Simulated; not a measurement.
# C₆H₁₅N: one molecule under many settings

Aim: run C₆H₁₅N under a spread of inputs, and see what each costs and gives.

Method: the settings change from run to run; program: unnamed code, Gaussian basis.

## Step 1: The geometry

An earlier PBE0-D4 in a triple-zeta def2 set relaxation fixed the geometry.

SMILES `CC(C)NC(C)C`, 22 atoms, charge 0, spin multiplicity 1.

Atoms are counted from 1 here; the program's logs count them from 0.

Bond lengths: C1–C2 1.518 Å, C1–H8 1.091 Å, C1–H9 1.096 Å, C1–H10 1.092 Å, C2–C3 1.526 Å, C2–N4 1.455 Å, C2–H11 1.096 Å, C3–H12 1.095 Å, C3–H13 1.093 Å, C3–H14 1.092 Å, N4–C5 1.454 Å, N4–H15 1.014 Å, C5–C6 1.519 Å, C5–C7 1.518 Å, C5–H16 1.104 Å, C6–H17 1.093 Å, C6–H18 1.092 Å, C6–H19 1.092 Å and more. Angles: C2–C1–H8 110.5°, C2–C1–H9 110.5°, C2–C1–H10 111.2°, H8–C1–H9 108.1°, H8–C1–H10 108.9°, H9–C1–H10 107.6°, C1–C2–C3 110.9°, C1–C2–N4 108.1°, C1–C2–H11 107.7°, C3–C2–N4 114.7°, C3–C2–H11 108.1°, N4–C2–H11 107.1°, C2–C3–H12 110.5°, C2–C3–H13 110.8°, C2–C3–H14 112.0°, H12–C3–H13 107.9°, H12–C3–H14 107.9°, H13–C3–H14 107.5° and more.

As a file:

| atom | x (Å) | y (Å) | z (Å) |
| --- | --- | --- | --- |
| C1 | 0.77069 | -2.11265 | -1.22585 |
| C2 | 0.14974 | -0.74777 | -0.98838 |
| C3 | 0.76929 | 0.29900 | -1.91024 |
| N4 | 0.25111 | -0.44507 | 0.43157 |
| C5 | -0.29102 | 0.81996 | 0.90046 |
| C6 | -1.79662 | 0.86496 | 0.70244 |
| C7 | 0.06328 | 0.97115 | 2.36883 |
| H8 | 0.30699 | -2.86141 | -0.58151 |
| H9 | 1.84339 | -2.09060 | -1.00392 |
| H10 | 0.65588 | -2.42254 | -2.26670 |
| H11 | -0.91763 | -0.82181 | -1.22595 |
| H12 | 1.83955 | 0.40603 | -1.70467 |
| H13 | 0.65654 | 0.00914 | -2.95819 |
| H14 | 0.30354 | 1.27922 | -1.78794 |
| H15 | 1.22250 | -0.51669 | 0.71481 |
| H16 | 0.14428 | 1.68079 | 0.36274 |
| H17 | -2.26597 | 0.01260 | 1.20096 |
| H18 | -2.07328 | 0.83622 | -0.35363 |
| H19 | -2.20666 | 1.78553 | 1.12392 |
| H20 | -0.30955 | 1.91843 | 2.76414 |
| H21 | -0.37256 | 0.15372 | 2.94886 |
| H22 | 1.14720 | 0.95169 | 2.51686 |

## Step 2: PBE/6-31G*

This run has multiplicity 3, relativity set to none.

Input file in.yaml:

```yaml
crystal:
  periodic: [false, false, false]
  atoms:
    - {symbol: C, position_ang: [0.770687, -2.112648, -1.225846]}
    - {symbol: C, position_ang: [0.149735, -0.747769, -0.988385]}
    - {symbol: C, position_ang: [0.769294, 0.298999, -1.910245]}
    - {symbol: N, position_ang: [0.251115, -0.445067, 0.431575]}
    - {symbol: C, position_ang: [-0.291019, 0.819957, 0.900460]}
    - {symbol: C, position_ang: [-1.796623, 0.864964, 0.702439]}
    - {symbol: C, position_ang: [0.063283, 0.971145, 2.368829]}
    - {symbol: H, position_ang: [0.306994, -2.861414, -0.581509]}
    - {symbol: H, position_ang: [1.843393, -2.090602, -1.003919]}
    - {symbol: H, position_ang: [0.655882, -2.422544, -2.266705]}
    - {symbol: H, position_ang: [-0.917625, -0.821806, -1.225945]}
    - {symbol: H, position_ang: [1.839551, 0.406031, -1.704669]}
    - {symbol: H, position_ang: [0.656542, 0.009135, -2.958186]}
    - {symbol: H, position_ang: [0.303537, 1.279220, -1.787938]}
    - {symbol: H, position_ang: [1.222498, -0.516693, 0.714807]}
    - {symbol: H, position_ang: [0.144278, 1.680793, 0.362739]}
    - {symbol: H, position_ang: [-2.265965, 0.012602, 1.200963]}
    - {symbol: H, position_ang: [-2.073280, 0.836223, -0.353631]}
    - {symbol: H, position_ang: [-2.206662, 1.785526, 1.123916]}
    - {symbol: H, position_ang: [-0.309552, 1.918430, 2.764135]}
    - {symbol: H, position_ang: [-0.372561, 0.153724, 2.948856]}
    - {symbol: H, position_ang: [1.147198, 0.951694, 2.516857]}
basis:
  gaussian: {orbitals: "6-31G*"}
magnetization: {spin_polarized: true, initial_magnetization: 2}
hamiltonian: {xc: {name: PBE}, pseudopotentials: {relativity: none}}
```

On the command line:

```sh
dft run in.yaml --threads 2 --pin off --events-out ev --progress --plain --max-ram 22528MiB --backend cpu
```

Log:

```text
Functional definition: PBE
  name "PBE"
  cite "Perdew, Burke & Ernzerhof, Phys. Rev. Lett. 77, 3865 (1996) doi:10.1103/PhysRevLett.77.3865"
  parent pbe
  parameter kappa = 0.804
  parameter beta = 0.06672455060314922
  exchange = pbe_x(kappa = kappa, mu = beta*pi^2/3)
  correlation = pbe_c(beta = beta)
1850 factors; their error is unknown
mean field evaluation 1: about -7923.3339 eV, gradient 5.7e1 eV
mean field evaluation 2: about -7901.2575 eV, gradient 8.3e1 eV
mean field evaluation 4: about -7939.0881 eV, gradient 8.2e0 eV
mean field evaluation 8: about -7939.4669 eV, gradient 2.1e-1 eV
mean field evaluation 16: about -7939.3331 eV, gradient 6.0e-3 eV
mean field evaluation 32: about -7938.7174 eV, gradient 8.9e0 eV
mean field -7939.33309989 eV, -291.7651099476 hartree, gradient 2.8e-5 eV, S^2 2.002719; 3 other end points of the search recorded, 0 dependent functions left out
reference -7939.33313522 eV, -291.7651112459 hartree; 30, 28 occupied and 105, 107 virtual orbitals, 1850 factors
Total energy: -7939.33313522 eV, -291.7651112459 hartree
```

Run time: 7 s. Hardware: 2 threads of AMD EPYC 7R13, shared host; peak memory 0.34 GiB.

⟨S²⟩ 2.003.

## Step 3: LC-wPBE/def2-mTZVP

in.yaml: that of step 2 with these lines changed.

```diff
@@ -26,4 +26,4 @@
 basis:
-  gaussian: {orbitals: "6-31G*"}
-magnetization: {spin_polarized: true, initial_magnetization: 2}
-hamiltonian: {xc: {name: PBE}, pseudopotentials: {relativity: none}}
+  gaussian: {orbitals: def2-mTZVP}
+hamiltonian: {xc: {name: LC-wPBE}}
+output: {forces: true}
```

Same command.

Log:

```text
Functional definition: LC-wPBE
  name "LC-wPBE"
  cite "Vydrov & Scuseria, J. Chem. Phys. 125, 234109 (2006) doi:10.1063/1.2409292"
  cite "Heyd & Scuseria, J. Chem. Phys. 120, 7274 (2004) doi:10.1063/1.1668634"
  cite "Ernzerhof & Perdew, J. Chem. Phys. 109, 3313 (1998) doi:10.1063/1.476928"
  cite "Perdew, Burke & Ernzerhof, Phys. Rev. Lett. 77, 3865 (1996) doi:10.1103/PhysRevLett.77.3865"
  parent pbe
  parameter omega = 0.4/bohr
  exchange = pbe_x_sr(omega) + exact_x_lr(omega)
  correlation = pbe_c
1902 factors; their error is unknown
625 factors; integrals over basis functions are off by at most 7.3e-6 eV
mean field evaluation 1: about -7946.6034 eV, gradient 6.1e1 eV
mean field evaluation 2: about -7950.8844 eV, gradient 4.3e1 eV
mean field evaluation 4: about -7954.7887 eV, gradient 2.8e0 eV
mean field evaluation 8: about -7954.8112 eV, gradient 1.1e-1 eV
mean field evaluation 16: about -7954.6679 eV, gradient 2.6e-4 eV
mean field -7954.66789239 eV, -292.3286531776 hartree, gradient 2.5e-5 eV, S^2 0.000000; 0 other end points of the search recorded, 0 dependent functions left out
the calculation of the forces begins
reference -7954.66789239 eV, -292.3286531780 hartree; 29, 29 occupied and 149, 149 virtual orbitals, 1902 factors
Total energy: -7954.66789239 eV, -292.3286531780 hartree
Atom 0 at     0.770687    -2.112648    -1.225846 Å, force     0.032524    -0.006161    -0.005259 eV/Å
Atom 1 at     0.149735    -0.747769    -0.988385 Å, force    -0.116623     0.005100    -0.080009 eV/Å
Atom 2 at     0.769294     0.298999    -1.910245 Å, force     0.026055    -0.001352     0.017502 eV/Å
Atom 3 at     0.251115    -0.445067     0.431575 Å, force     0.046413    -0.030201     0.014430 eV/Å
Atom 4 at    -0.291019     0.819957     0.900460 Å, force    -0.035114     0.119362    -0.031824 eV/Å
Atom 5 at    -1.796623     0.864964     0.702439 Å, force    -0.009823    -0.003329     0.022689 eV/Å
Atom 6 at     0.063283     0.971145     2.368829 Å, force    -0.012076    -0.011577     0.028123 eV/Å
Atom 7 at     0.306994    -2.861414    -0.581509 Å, force     0.022878     0.044412    -0.037441 eV/Å
Atom 8 at     1.843393    -2.090602    -1.003919 Å, force    -0.059899    -0.013503    -0.018932 eV/Å
Atom 9 at     0.655882    -2.422544    -2.266705 Å, force     0.005302     0.006518     0.047172 eV/Å
Atom 10 at    -0.917625    -0.821806    -1.225945 Å, force     0.082220    -0.021482     0.004044 eV/Å
Atom 11 at     1.839551     0.406031    -1.704669 Å, force    -0.056138     0.001530    -0.015850 eV/Å
Atom 12 at     0.656542     0.009135    -2.958186 Å, force     0.008045     0.013761     0.057950 eV/Å
Atom 13 at     0.303537     1.279220    -1.787938 Å, force     0.020802    -0.055140    -0.020993 eV/Å
Atom 14 at     1.222498    -0.516693     0.714807 Å, force     0.032635    -0.007648     0.004921 eV/Å
Atom 15 at     0.144278     1.680793     0.362739 Å, force    -0.018387    -0.082307     0.046981 eV/Å
Atom 16 at    -2.265965     0.012602     1.200963 Å, force     0.029984     0.053439    -0.030750 eV/Å
Atom 17 at    -2.073280     0.836223    -0.353631 Å, force     0.009258     0.013986     0.056763 eV/Å
Atom 18 at    -2.206662     1.785526     1.123916 Å, force     0.005161    -0.043947    -0.019935 eV/Å
Atom 19 at    -0.309552     1.918430     2.764135 Å, force     0.019975    -0.043820    -0.008535 eV/Å
Atom 20 at    -0.372561     0.153724     2.948856 Å, force     0.025350     0.053029    -0.035915 eV/Å
Atom 21 at     1.147198     0.951694     2.516857 Å, force    -0.058543     0.009330     0.004868 eV/Å
Dipole moment:     0.108614     0.136017    -0.096606 e Å
```

Wall time 6 s (2 threads of AMD EPYC 7R13, shared host); peak memory 0.43 GiB.

Largest force 0.142 eV/Å, dipole 0.96 D.

## Step 4: RPA/6-31++G**

Options: a point charge of 0.50 e beside it, high accuracy.

in.yaml: that of step 3 with these lines changed.

```diff
@@ -26,4 +26,5 @@
 basis:
-  gaussian: {orbitals: def2-mTZVP}
-hamiltonian: {xc: {name: LC-wPBE}}
-output: {forces: true}
+  gaussian: {orbitals: "6-31++G**", point_charges: [{charge: 0.50, position_ang: [6.525, -0.463, -0.931]}]}
+hamiltonian: {xc: {name: HF}}
+correlation: {method: rpa}
+accuracy: high
```

The command is unchanged.

Log:

```text
Functional definition: HF
  name "HF"
  cite "Fock, Z. Phys. 61, 126 (1930) doi:10.1007/BF01340294"
  parent pbe
  exchange = exact_x
  correlation = 0
5122 factors; integrals over basis functions are off by at most 1.3e-8 eV
mean field evaluation 1: about -7894.5396 eV, gradient 5.4e1 eV
mean field evaluation 2: about -7894.6808 eV, gradient 5.4e1 eV
mean field evaluation 4: about -7902.4066 eV, gradient 5.5e0 eV
mean field evaluation 8: about -7902.5097 eV, gradient 2.7e-1 eV
mean field -7902.51000660 eV, -290.4118862288 hartree, gradient 2.1e-8 eV, S^2 0.000000; 0 other end points of the search recorded, 0 dependent functions left out
7 core orbitals not correlated: weight in the atoms' cores, before any rotation towards them, 1.000 or more for the frozen orbitals, at most 0.000 for the correlated occupied ones
reference -7902.51000660 eV, -290.4118862288 hartree; 22, 22 occupied and 194, 194 virtual orbitals, 5122 factors
Total energy: -7937.44239038 eV, -291.6956276549 hartree
```

Run time: 44 s. Hardware: 2 threads of AMD EPYC 7R13, shared host; peak memory 2.3 GiB.

## Step 5: revPBE0/cc-pVDZ

Options: D4 dispersion, relativity set to none, the search for lower states set to full.

in.yaml: that of step 4 with these lines changed.

```diff
@@ -26,5 +26,4 @@
 basis:
-  gaussian: {orbitals: "6-31++G**", point_charges: [{charge: 0.50, position_ang: [6.525, -0.463, -0.931]}]}
-hamiltonian: {xc: {name: HF}}
-correlation: {method: rpa}
-accuracy: high
+  gaussian: {orbitals: cc-pVDZ}
+hamiltonian: {xc: {name: revPBE0}, dispersion: d4, pseudopotentials: {relativity: none}}
+scf: {lower_state_search: full}
```

Same command.

Log:

```text
Functional definition: revPBE0
  name "revPBE0"
  cite "Zhang & Yang, Phys. Rev. Lett. 80, 890 (1998) doi:10.1103/PhysRevLett.80.890"
  cite "Adamo & Barone, J. Chem. Phys. 110, 6158 (1999) doi:10.1063/1.478522"
  cite "Perdew, Burke & Ernzerhof, Phys. Rev. Lett. 77, 3865 (1996) doi:10.1103/PhysRevLett.77.3865"
  parameter a = 0.25
  parameter kappa = 1.245
  parameter beta = 0.06672455060314922
  exchange = (1 - a)*pbe_x(kappa = kappa, mu = beta*pi^2/3) + a*exact_x
  correlation = pbe_c(beta = beta)
2202 factors; their error is unknown
mean field evaluation 1: about -7942.8140 eV, gradient 6.8e1 eV
mean field evaluation 2: about -7939.9149 eV, gradient 7.6e1 eV
mean field evaluation 4: about -7954.3038 eV, gradient 3.0e0 eV
mean field evaluation 8: about -7954.3193 eV, gradient 3.1e-2 eV
mean field evaluation 16: about -7954.2906 eV, gradient 5.8e-5 eV
mean field -7954.29057654 eV, -292.3147870760 hartree, gradient 5.8e-5 eV, S^2 0.000000; 0 other end points of the search recorded, 0 dependent functions left out
reference -7954.29061460 eV, -292.3147884749 hartree; 29, 29 occupied and 144, 144 virtual orbitals, 2202 factors
Total energy: -7955.36754952 eV, -292.3543651032 hartree
```

Run time: 4.6 s. Hardware: 2 threads of AMD EPYC 7R13, shared host; peak memory 0.5 GiB.

## Step 6: wPBEh/cc-pVTZ

in.yaml: that of step 5 with these lines changed.

```diff
@@ -26,4 +26,4 @@
 basis:
-  gaussian: {orbitals: cc-pVDZ}
-hamiltonian: {xc: {name: revPBE0}, dispersion: d4, pseudopotentials: {relativity: none}}
-scf: {lower_state_search: full}
+  gaussian: {orbitals: cc-pVTZ}
+hamiltonian: {xc: {name: wPBEh}}
+output: {forces: true}
```

On the command line:

```sh
dft run in.yaml --threads 2 --pin off --events-out ev --progress --plain --max-ram 22528MiB --backend cuda --devices 0, --max-vram 18GiB
```

Log:

```text
Functional definition: wPBEh
  name "wPBEh"
  cite "Heyd, Scuseria & Ernzerhof, J. Chem. Phys. 118, 8207 (2003) doi:10.1063/1.1564060"
  cite "Krukau, Vydrov, Izmaylov & Scuseria, J. Chem. Phys. 125, 224106 (2006) doi:10.1063/1.2404663"
  cite "Heyd & Scuseria, J. Chem. Phys. 120, 7274 (2004) doi:10.1063/1.1668634"
  cite "Ernzerhof & Perdew, J. Chem. Phys. 109, 3313 (1998) doi:10.1063/1.476928"
  cite "Perdew, Burke & Ernzerhof, Phys. Rev. Lett. 77, 3865 (1996) doi:10.1103/PhysRevLett.77.3865"
  parent pbe
  parameter a = 0.25
  parameter omega = 0.11/bohr
  exchange = wpbe_x - a*pbe_x_sr(omega) + a*exact_x_sr(omega)
  correlation = pbe_c
2116 factors; their error is unknown
152 factors; integrals over basis functions are off by at most 2.6e-7 eV
mean field evaluation 1: about -7933.1989 eV, gradient 8.7e1 eV
mean field evaluation 2: about -7919.0563 eV, gradient 1.1e2 eV
mean field evaluation 4: about -7950.8270 eV, gradient 6.9e0 eV
mean field evaluation 8: about -7950.9022 eV, gradient 5.2e-1 eV
mean field evaluation 16: about -7950.9025 eV, gradient 4.4e-5 eV
mean field -7950.90248814 eV, -292.1902771238 hartree, gradient 4.4e-5 eV, S^2 0.000000; 0 other end points of the search recorded, 0 dependent functions left out
the calculation of the forces begins
reference -7950.90254036 eV, -292.1902790430 hartree; 29, 29 occupied and 391, 391 virtual orbitals, 2116 factors
Total energy: -7950.90254036 eV, -292.1902790430 hartree
Atom 0 at     0.770687    -2.112648    -1.225846 Å, force     0.010147    -0.053675    -0.015137 eV/Å
Atom 1 at     0.149735    -0.747769    -0.988385 Å, force    -0.031144    -0.008092    -0.033279 eV/Å
Atom 2 at     0.769294     0.298999    -1.910245 Å, force     0.019100     0.023648    -0.044948 eV/Å
Atom 3 at     0.251115    -0.445067     0.431575 Å, force     0.047986    -0.022898     0.035429 eV/Å
Atom 4 at    -0.291019     0.819957     0.900460 Å, force     0.008422     0.049624    -0.005935 eV/Å
Atom 5 at    -1.796623     0.864964     0.702439 Å, force    -0.051057     0.014159     0.001988 eV/Å
Atom 6 at     0.063283     0.971145     2.368829 Å, force     0.008463     0.012806     0.049997 eV/Å
Atom 7 at     0.306994    -2.861414    -0.581509 Å, force     0.019476     0.022292    -0.018252 eV/Å
Atom 8 at     1.843393    -2.090602    -1.003919 Å, force    -0.030801    -0.004220    -0.006740 eV/Å
Atom 9 at     0.655882    -2.422544    -2.266705 Å, force     0.006895     0.003767     0.030498 eV/Å
Atom 10 at    -0.917625    -0.821806    -1.225945 Å, force     0.034472     0.002169     0.006478 eV/Å
Atom 11 at     1.839551     0.406031    -1.704669 Å, force    -0.028650    -0.001938    -0.008929 eV/Å
Atom 12 at     0.656542     0.009135    -2.958186 Å, force     0.006864     0.013534     0.023765 eV/Å
Atom 13 at     0.303537     1.279220    -1.787938 Å, force     0.017397    -0.024661    -0.007835 eV/Å
Atom 14 at     1.222498    -0.516693     0.714807 Å, force    -0.036304    -0.000142    -0.010042 eV/Å
Atom 15 at     0.144278     1.680793     0.362739 Å, force    -0.018387    -0.022166     0.019755 eV/Å
Atom 16 at    -2.265965     0.012602     1.200963 Å, force     0.011953     0.024989    -0.015055 eV/Å
Atom 17 at    -2.073280     0.836223    -0.353631 Å, force     0.001929     0.000695     0.030882 eV/Å
Atom 18 at    -2.206662     1.785526     1.123916 Å, force     0.003773    -0.026735    -0.012032 eV/Å
Atom 19 at    -0.309552     1.918430     2.764135 Å, force     0.013041    -0.027732    -0.004972 eV/Å
Atom 20 at    -0.372561     0.153724     2.948856 Å, force     0.016781     0.023664    -0.016627 eV/Å
Atom 21 at     1.147198     0.951694     2.516857 Å, force    -0.030354     0.000912     0.000992 eV/Å
Dipole moment:     0.094565     0.108045    -0.079676 e Å
```

Run time: 5.5 s. Hardware: 1 × H100 (card shared with other runs) with 2 threads of AMD EPYC 7R13, shared host; peak host memory 1.1 GiB.

Largest force 0.064 eV/Å, dipole 0.79 D.

## Step 7: BCCD(T)/def2-TZVP

Set apart from the defaults: atoms shaken by 0.03 Å.

Input file in.yaml:

```yaml
crystal:
  periodic: [false, false, false]
  atoms:
    - {symbol: C, position_ang: [0.760677, -2.142344, -1.272703]}
    - {symbol: C, position_ang: [0.168250, -0.772492, -0.946725]}
    - {symbol: C, position_ang: [0.771265, 0.259635, -1.917035]}
    - {symbol: N, position_ang: [0.287020, -0.473437, 0.476560]}
    - {symbol: C, position_ang: [-0.290504, 0.849346, 0.863048]}
    - {symbol: C, position_ang: [-1.834811, 0.923216, 0.727577]}
    - {symbol: C, position_ang: [0.092877, 0.969287, 2.396384]}
    - {symbol: H, position_ang: [0.286421, -2.817785, -0.643565]}
    - {symbol: H, position_ang: [1.840738, -2.053099, -0.947145]}
    - {symbol: H, position_ang: [0.688832, -2.450753, -2.255539]}
    - {symbol: H, position_ang: [-0.862782, -0.798403, -1.184922]}
    - {symbol: H, position_ang: [1.824239, 0.417558, -1.707060]}
    - {symbol: H, position_ang: [0.700269, 0.022017, -2.958815]}
    - {symbol: H, position_ang: [0.301236, 1.312255, -1.785484]}
    - {symbol: H, position_ang: [1.225885, -0.473022, 0.766149]}
    - {symbol: H, position_ang: [0.171664, 1.738402, 0.372135]}
    - {symbol: H, position_ang: [-2.281780, -0.000531, 1.205337]}
    - {symbol: H, position_ang: [-2.071674, 0.828125, -0.350369]}
    - {symbol: H, position_ang: [-2.169719, 1.825844, 1.124699]}
    - {symbol: H, position_ang: [-0.318651, 1.922094, 2.732528]}
    - {symbol: H, position_ang: [-0.350890, 0.174510, 2.965970]}
    - {symbol: H, position_ang: [1.132451, 0.931945, 2.527733]}
basis:
  gaussian: {orbitals: def2-TZVP}
hamiltonian: {xc: {name: HF}}
correlation: {method: bccd_t}
```

Launched as before.

Log:

```text
Functional definition: HF
  name "HF"
  cite "Fock, Z. Phys. 61, 126 (1930) doi:10.1007/BF01340294"
  parent pbe
  exchange = exact_x
  correlation = 0
2146 factors; integrals over basis functions are off by at most 1.3e-3 eV
mean field evaluation 1: about -7897.2938 eV, gradient 4.8e1 eV
mean field evaluation 2: about -7897.5844 eV, gradient 4.8e1 eV
mean field evaluation 4: about -7903.8623 eV, gradient 5.1e0 eV
mean field evaluation 8: about -7903.9505 eV, gradient 3.0e-1 eV
mean field evaluation 16: about -7897.2950 eV, gradient 4.8e1 eV
mean field -7903.95083946 eV, -290.4648358599 hartree, gradient 2.2e-6 eV, S^2 0.000000; 0 other end points of the search recorded, 0 dependent functions left out
7 core orbitals not correlated: weight in the atoms' cores, before any rotation towards them, 1.000 or more for the frozen orbitals, at most 0.000 for the correlated occupied ones
reference -7903.95083946 eV, -290.4648358599 hartree; 22, 22 occupied and 278, 278 virtual orbitals, 2146 factors
second order -33.68888408 eV of doubles, -0.00000000 eV of singles
cycle   1  -34.90532017 eV  change    -1.2e0 eV  update   1.1e-1
cycle   2  -35.69416595 eV  change   -7.9e-1 eV  update   3.2e-2
cycle   3  -35.81802763 eV  change   -1.2e-1 eV  update   1.4e-2
cycle   4  -35.81339637 eV  change    4.6e-3 eV  update   3.3e-3
cycle   5  -35.81286343 eV  change    5.3e-4 eV  update   1.4e-3
cycle   6  -35.81277894 eV  change    8.4e-5 eV  update   3.8e-4
cycle   7  -35.81271661 eV  change    6.2e-5 eV  update   1.5e-4
cycle   8  -35.81266309 eV  change    5.4e-5 eV  update   5.0e-5
perturbative correction -1.45940752 eV, -0.0536322370 hartree
Total energy: -7941.22291007 eV, -291.8345591907 hartree
```

It took 12 s on 1 × H100 (card shared with other runs) with 2 threads of AMD EPYC 7R13, shared host; peak host memory 0.89 GiB.

[end of part 1 of 2]
